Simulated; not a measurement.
# CH₅BOSi: single points with varied inputs, part 2 of 2

Gaussian basis; the settings change from run to run. The steps go on from the part before.

## Step 6: r2SCAN/def2-mTZVP

This run has atoms shaken by 0.03 Å.

File in.yaml:

```yaml
crystal:
  periodic: [false, false, false]
  atoms:
    - {symbol: Si, position_ang: [-0.636896, 1.130538, -1.086327]}
    - {symbol: B, position_ang: [0.338186, -0.182283, 0.151273]}
    - {symbol: C, position_ang: [0.496063, -1.275174, 1.271237]}
    - {symbol: O, position_ang: [1.603715, -0.491543, 0.532953]}
    - {symbol: H, position_ang: [-1.469956, 0.288312, -1.944036]}
    - {symbol: H, position_ang: [-1.509243, 1.919099, -0.235672]}
    - {symbol: H, position_ang: [0.317037, 1.921485, -1.833554]}
    - {symbol: H, position_ang: [0.514981, -2.300431, 0.944154]}
    - {symbol: H, position_ang: [0.433434, -1.116771, 2.268446]}
basis:
  gaussian: {orbitals: def2-mTZVP}
hamiltonian: {xc: {name: r2SCAN}}
output: {forces: true}
```

Launch:

```sh
dft run in.yaml --threads 2 --pin off --events-out ev --progress --plain --max-ram 4352MiB
```

The program printed, cut to the lines that bear on the results:

```text
Functional definition: r2SCAN
  name "r2SCAN"
  cite "Furness, Kaplan, Ning, Perdew & Sun, J. Phys. Chem. Lett. 11, 8208 (2020) doi:10.1021/acs.jpclett.0c02405"
  cite "Furness, Kaplan, Ning, Perdew & Sun, J. Phys. Chem. Lett. 11, 9248 (2020) doi:10.1021/acs.jpclett.0c03077"
  parent r2scan
[...]
944 factors; their error is unknown
[...]
mean field -11716.77831930 eV, -430.5836613169 hartree, gradient 2.6e-5 eV, S^2 0.000000; 0 other end points of the search recorded, 0 dependent functions left out
[...]
reference -11716.77833281 eV, -430.5836618131 hartree; 19, 19 occupied and 80, 80 virtual orbitals, 944 factors
Total energy: -11716.77833281 eV, -430.5836618131 hartree
Atom 0 at    -0.636896     1.130538    -1.086327 Å, force     0.567137    -1.390163     0.896086 eV/Å
Atom 1 at     0.338186    -0.182283     0.151273 Å, force     0.621965    -0.293140     0.914787 eV/Å
Atom 2 at     0.496063    -1.275174     1.271237 Å, force     0.065312     0.393668    -4.469189 eV/Å
Atom 3 at     1.603715    -0.491543     0.532953 Å, force    -0.999849     0.050503     0.111784 eV/Å
Atom 4 at    -1.469956     0.288312    -1.944036 Å, force    -0.284447    -0.126294    -0.457130 eV/Å
Atom 5 at    -1.509243     1.919099    -0.235672 Å, force    -0.382394     0.540461     0.309805 eV/Å
Atom 6 at     0.317037     1.921485    -1.833554 Å, force     0.350571     0.517550    -0.458027 eV/Å
Atom 7 at     0.514981    -2.300431     0.944154 Å, force     0.024666    -0.419218     0.116745 eV/Å
Atom 8 at     0.433434    -1.116771     2.268446 Å, force     0.037038     0.726631     3.035139 eV/Å
Dipole moment:    -0.255406    -0.014220     0.012686 e Å
```

Wall time 2.4 s (2 threads of Arm Neoverse V2, shared host).

Largest force 4.487 eV/Å, dipole 1.23 D.

## Step 7: CAM-B3LYP/x2c-TZVPPall

Options: charge +1, multiplicity 2, restricted open-shell orbitals, a point charge of 1.00 e beside it, D4 dispersion, relativity set to none, high accuracy.

File in.yaml:

```yaml
crystal:
  periodic: [false, false, false]
  atoms:
    - {symbol: Si, position_ang: [-0.617385, 1.087473, -1.056798]}
    - {symbol: B, position_ang: [0.328716, -0.175071, 0.167853]}
    - {symbol: C, position_ang: [0.497714, -1.267563, 1.211091]}
    - {symbol: O, position_ang: [1.571538, -0.507490, 0.514891]}
    - {symbol: H, position_ang: [-1.460875, 0.302117, -1.997230]}
    - {symbol: H, position_ang: [-1.506896, 1.963952, -0.248590]}
    - {symbol: H, position_ang: [0.326411, 1.931491, -1.834164]}
    - {symbol: H, position_ang: [0.491210, -2.321561, 0.949474]}
    - {symbol: H, position_ang: [0.458167, -1.059647, 2.276273]}
basis:
  gaussian: {orbitals: x2c-TZVPPall, point_charges: [{charge: 1.00, position_ang: [4.393, -0.571, 0.739]}]}
total_charge: 1
magnetization: {spin_polarized: false, initial_magnetization: 1}
hamiltonian: {xc: {name: CAM-B3LYP}, dispersion: d4, pseudopotentials: {relativity: none}}
accuracy: high
output: {forces: true}
```

The command is unchanged.

The program printed, cut to the lines that bear on the results:

```text
Functional definition: CAM-B3LYP
  name "CAM-B3LYP"
  cite "Yanai, Tew & Handy, Chem. Phys. Lett. 393, 51 (2004) doi:10.1016/j.cplett.2004.06.011"
  cite "Iikura, Tsuneda, Yanai & Hirao, J. Chem. Phys. 115, 3540 (2001) doi:10.1063/1.1383587"
  cite "Becke, Phys. Rev. A 38, 3098 (1988) doi:10.1103/PhysRevA.38.3098"
  cite "Lee, Yang & Parr, Phys. Rev. B 37, 785 (1988) doi:10.1103/PhysRevB.37.785"
  cite "Vosko, Wilk & Nusair, Can. J. Phys. 58, 1200 (1980) doi:10.1139/p80-159"
[...]
  # Exact exchange under (alpha + beta erf(omega r))/r, Becke's under what is left of 1/r.
[...]
3581 factors; integrals over basis functions are off by at most 3.1e-8 eV
537 factors; integrals over basis functions are off by at most 1.7e-9 eV
[...]
mean field -11703.48419238 eV, -430.0951111634 hartree, gradient 5.4e-8 eV, S^2 0.750000; 4 other end points of the search recorded, 0 dependent functions left out
[...]
WARN: the results are in doubt because the basis set is contracted for relativity, which is off
[...]
Total energy: -11703.58848616 eV, -430.0989438892 hartree
Atom 0 at    -0.617385     1.087473    -1.056798 Å, force    -2.615660     1.490813    -1.488938 eV/Å
Atom 1 at     0.328716    -0.175071     0.167853 Å, force     2.931454     1.366990    -1.236818 eV/Å
Atom 2 at     0.497714    -1.267563     1.211091 Å, force     0.824720    -2.579855     2.474776 eV/Å
Atom 3 at     1.571538    -0.507490     0.514891 Å, force    -1.830732     0.486931    -0.490303 eV/Å
Atom 4 at    -1.460875     0.302117    -1.997230 Å, force     0.341023    -0.267390     0.363761 eV/Å
Atom 5 at    -1.506896     1.963952    -0.248590 Å, force     0.343920    -0.367371     0.258308 eV/Å
Atom 6 at     0.326411     1.931491    -1.834164 Å, force     0.668134    -0.412267     0.410028 eV/Å
Atom 7 at     0.491210    -2.321561     0.949474 Å, force    -0.452128     0.040735    -0.245822 eV/Å
Atom 8 at     0.458167    -1.059647     2.276273 Å, force    -0.456581     0.231843    -0.041887 eV/Å
Dipole moment:    -0.576272    -0.202454     0.172318 e Å
In doubt: the basis set is contracted for relativity, which is off
```

It took 34 s on 2 threads of Arm Neoverse V2, shared host; peak memory 1.4 GiB.

Largest force 3.669 eV/Å. The log holds a warning on this run.

## Step 8: r2SCAN0/x2c-TZVPPall

Options: unrestricted orbitals, atoms shaken by 0.15 Å.

File in.yaml:

```yaml
crystal:
  periodic: [false, false, false]
  atoms:
    - {symbol: Si, position_ang: [-0.976061, 1.172160, -1.062364]}
    - {symbol: B, position_ang: [0.287147, -0.282791, 0.338180]}
    - {symbol: C, position_ang: [0.549998, -1.451748, 1.115182]}
    - {symbol: O, position_ang: [1.321923, -0.638183, 0.325095]}
    - {symbol: H, position_ang: [-1.598666, -0.056876, -2.090746]}
    - {symbol: H, position_ang: [-1.372887, 2.158450, -0.400759]}
    - {symbol: H, position_ang: [0.449140, 1.861376, -1.961684]}
    - {symbol: H, position_ang: [0.559838, -2.538475, 1.118942]}
    - {symbol: H, position_ang: [0.484509, -0.986600, 2.052006]}
basis:
  gaussian: {orbitals: x2c-TZVPPall}
magnetization: {spin_polarized: true, initial_magnetization: 0}
hamiltonian: {xc: {name: r2SCAN0}}
```

Launched as before.

The program printed, cut to the lines that bear on the results:

```text
Functional definition: r2SCAN0
  name "r2SCAN0"
  cite "Bursch, Neugebauer, Ehlert & Grimme, J. Chem. Phys. 156, 134105 (2022) doi:10.1063/5.0086040"
  cite "Furness, Kaplan, Ning, Perdew & Sun, J. Phys. Chem. Lett. 11, 8208 (2020) doi:10.1021/acs.jpclett.0c02405"
  cite "Furness, Kaplan, Ning, Perdew & Sun, J. Phys. Chem. Lett. 11, 9248 (2020) doi:10.1021/acs.jpclett.0c03077"
  parent r2scan
[...]
1098 factors; their error is unknown
[...]
mean field -11729.63890926 eV, -431.0562792804 hartree, gradient 7.0e-5 eV, S^2 0.000000; 0 other end points of the search recorded, 0 dependent functions left out
reference -11729.63892161 eV, -431.0562797344 hartree; 19, 19 occupied and 186, 186 virtual orbitals, 1098 factors
Total energy: -11729.63892161 eV, -431.0562797344 hartree
Relativity: scalar
```

It took 8 s on 2 threads of Arm Neoverse V2, shared host; peak memory 0.55 GiB.

⟨S²⟩ 0.000.

## Step 9: r2SCAN50/def2-TZVPD

This run has density fitting with cc-pVTZ-jkfit.

File in.yaml:

```yaml
crystal:
  periodic: [false, false, false]
  atoms:
    - {symbol: Si, position_ang: [-0.617385, 1.087473, -1.056798]}
    - {symbol: B, position_ang: [0.328716, -0.175071, 0.167853]}
    - {symbol: C, position_ang: [0.497714, -1.267563, 1.211091]}
    - {symbol: O, position_ang: [1.571538, -0.507490, 0.514891]}
    - {symbol: H, position_ang: [-1.460875, 0.302117, -1.997230]}
    - {symbol: H, position_ang: [-1.506896, 1.963952, -0.248590]}
    - {symbol: H, position_ang: [0.326411, 1.931491, -1.834164]}
    - {symbol: H, position_ang: [0.491210, -2.321561, 0.949474]}
    - {symbol: H, position_ang: [0.458167, -1.059647, 2.276273]}
basis:
  gaussian: {orbitals: def2-TZVPD, fitting: {mean_field: cc-pVTZ-jkfit}}
hamiltonian: {xc: {name: r2SCAN50}}
```

Launched as before.

The program printed, cut to the lines that bear on the results:

```text
Functional definition: r2SCAN50
  name "r2SCAN50"
  cite "Bursch, Neugebauer, Ehlert & Grimme, J. Chem. Phys. 156, 134105 (2022) doi:10.1063/5.0086040"
  cite "Furness, Kaplan, Ning, Perdew & Sun, J. Phys. Chem. Lett. 11, 8208 (2020) doi:10.1021/acs.jpclett.0c02405"
  cite "Furness, Kaplan, Ning, Perdew & Sun, J. Phys. Chem. Lett. 11, 9248 (2020) doi:10.1021/acs.jpclett.0c03077"
  parent r2scan
[...]
508 factors; integrals over basis functions are off by at most 7.0e-1 eV
[...]
mean field -11716.43441190 eV, -430.5710229530 hartree, gradient 6.4e-5 eV, S^2 0.000000; 0 other end points of the search recorded, 0 dependent functions left out
reference -11716.43442150 eV, -430.5710233057 hartree; 19, 19 occupied and 183, 183 virtual orbitals, 508 factors
Total energy: -11716.43442150 eV, -430.5710233057 hartree
```

It took 3.7 s on 2 threads of Arm Neoverse V2, shared host; peak memory 0.29 GiB.

## Step 10: B97M-V/def2-mTZVPP

Options: a point charge of 0.50 e beside it.

in.yaml: that of step 9 with these lines changed.

```diff
@@ -13,3 +13,4 @@
 basis:
-  gaussian: {orbitals: def2-TZVPD, fitting: {mean_field: cc-pVTZ-jkfit}}
-hamiltonian: {xc: {name: r2SCAN50}}
+  gaussian: {orbitals: def2-mTZVPP, point_charges: [{charge: 0.50, position_ang: [4.325, 0.470, -0.355]}]}
+hamiltonian: {xc: {name: B97M-V}}
+output: {forces: true}
```

Launched as before.

The program printed, cut to the lines that bear on the results:

```text
Functional definition: B97M-V
  name "B97M-V"
  cite "Mardirossian & Head-Gordon, J. Chem. Phys. 142, 074111 (2015) doi:10.1063/1.4907719"
  cite "Becke, J. Chem. Phys. 107, 8554 (1997) doi:10.1063/1.475007"
  cite "Vydrov & Van Voorhis, J. Chem. Phys. 133, 244103 (2010) doi:10.1063/1.3521275"
  # Of w^i u^j: cxij and so on, Table III.
[...]
  gx(w, u) = cx00 + cx01*u + cx02*u^2 + (cx10 + cx11*u)*w
  gss(w, u) = css00 + css02*u^2 + css10*w + (css32*w^3 + css42*w^4)*u^2
  gos(w, u) = cos00 + cos01*u + cos03*u^3 + cos10*w + cos32*w^3*u^2
[...]
      + integral(e_c_pw_mod_opposite_spin*gos(b97_w_opposite, b97_u_opposite)) + vv10(b, c)
1043 factors; their error is unknown
[...]
mean field -11718.10597689 eV, -430.6324518331 hartree, gradient 8.8e-6 eV, S^2 0.000000; 0 other end points of the search recorded, 0 dependent functions left out
[...]
reference -11718.10604060 eV, -430.6324541744 hartree; 19, 19 occupied and 95, 95 virtual orbitals, 1043 factors
Total energy: -11718.10604060 eV, -430.6324541744 hartree
Atom 0 at    -0.617385     1.087473    -1.056798 Å, force    -0.147731     0.003281    -0.006468 eV/Å
Atom 1 at     0.328716    -0.175071     0.167853 Å, force    -0.286074    -0.070962     0.059960 eV/Å
Atom 2 at     0.497714    -1.267563     1.211091 Å, force    -0.429887    -0.218907     0.197538 eV/Å
Atom 3 at     1.571538    -0.507490     0.514891 Å, force     0.766608     0.236697    -0.206390 eV/Å
Atom 4 at    -1.460875     0.302117    -1.997230 Å, force     0.079391     0.039343     0.054137 eV/Å
Atom 5 at    -1.506896     1.963952    -0.248590 Å, force     0.081934    -0.049902    -0.040071 eV/Å
Atom 6 at     0.326411     1.931491    -1.834164 Å, force    -0.000566    -0.034326     0.032550 eV/Å
Atom 7 at     0.491210    -2.321561     0.949474 Å, force     0.035049     0.186186     0.035772 eV/Å
Atom 8 at     0.458167    -1.059647     2.276273 Å, force     0.040969    -0.025437    -0.186886 eV/Å
Dipole moment:    -0.374685    -0.099839     0.085964 e Å
```

Wall time 6 s (2 threads of Arm Neoverse V2, shared host).

Largest force 0.828 eV/Å, dipole 1.91 D.

## Step 11: All runs side by side

| level | charge | multiplicity | geometry | functions | energy (eV) | time |
| --- | --- | --- | --- | --- | --- | --- |
| BLYP/def2-SVPD | 0 | 1 | relaxed, point charge | 127 | -11712.839 | 2.9 s |
| wB97X-V/aug-cc-pVTZ | -1 | 2 | shaken | 303 | -11716.945 | 2.8 min |
| revPBE0/6-31++G** | -1 | 2 | relaxed | 110 | -11715.059 | 13 s |
| wB97/aug-cc-pVDZ | 0 | 1 | shaken, point charge | 141 | -11717.225 | 26 s |
| r2SCAN/def2-mTZVP | 0 | 1 | shaken | 99 | -11716.778 | 2.4 s |
| CAM-B3LYP/x2c-TZVPPall | 1 | 2 | relaxed, point charge | 205 | -11703.588 | 34 s |
| r2SCAN0/x2c-TZVPPall | 0 | 1 | shaken | 205 | -11729.639 | 8 s |
| r2SCAN50/def2-TZVPD | 0 | 1 | relaxed | 202 | -11716.434 | 3.7 s |
| B97M-V/def2-mTZVPP | 0 | 1 | relaxed, point charge | 114 | -11718.106 | 6 s |

## Step 12: Results

What follows sums up all 2 parts.

| quantity | value |
| --- | --- |
| runs | 9 |
| quickest | r2SCAN/def2-mTZVP, 2.4 s |
| slowest | wB97X-V/aug-cc-pVTZ, 2.8 min |

**Reading.** The runs differ in state or geometry as well as level, so their energies can't be set against each other. wB97X-V/aug-cc-pVTZ took 71 times as long as r2SCAN/def2-mTZVP. The jobs differ in tasks and options as well as level.
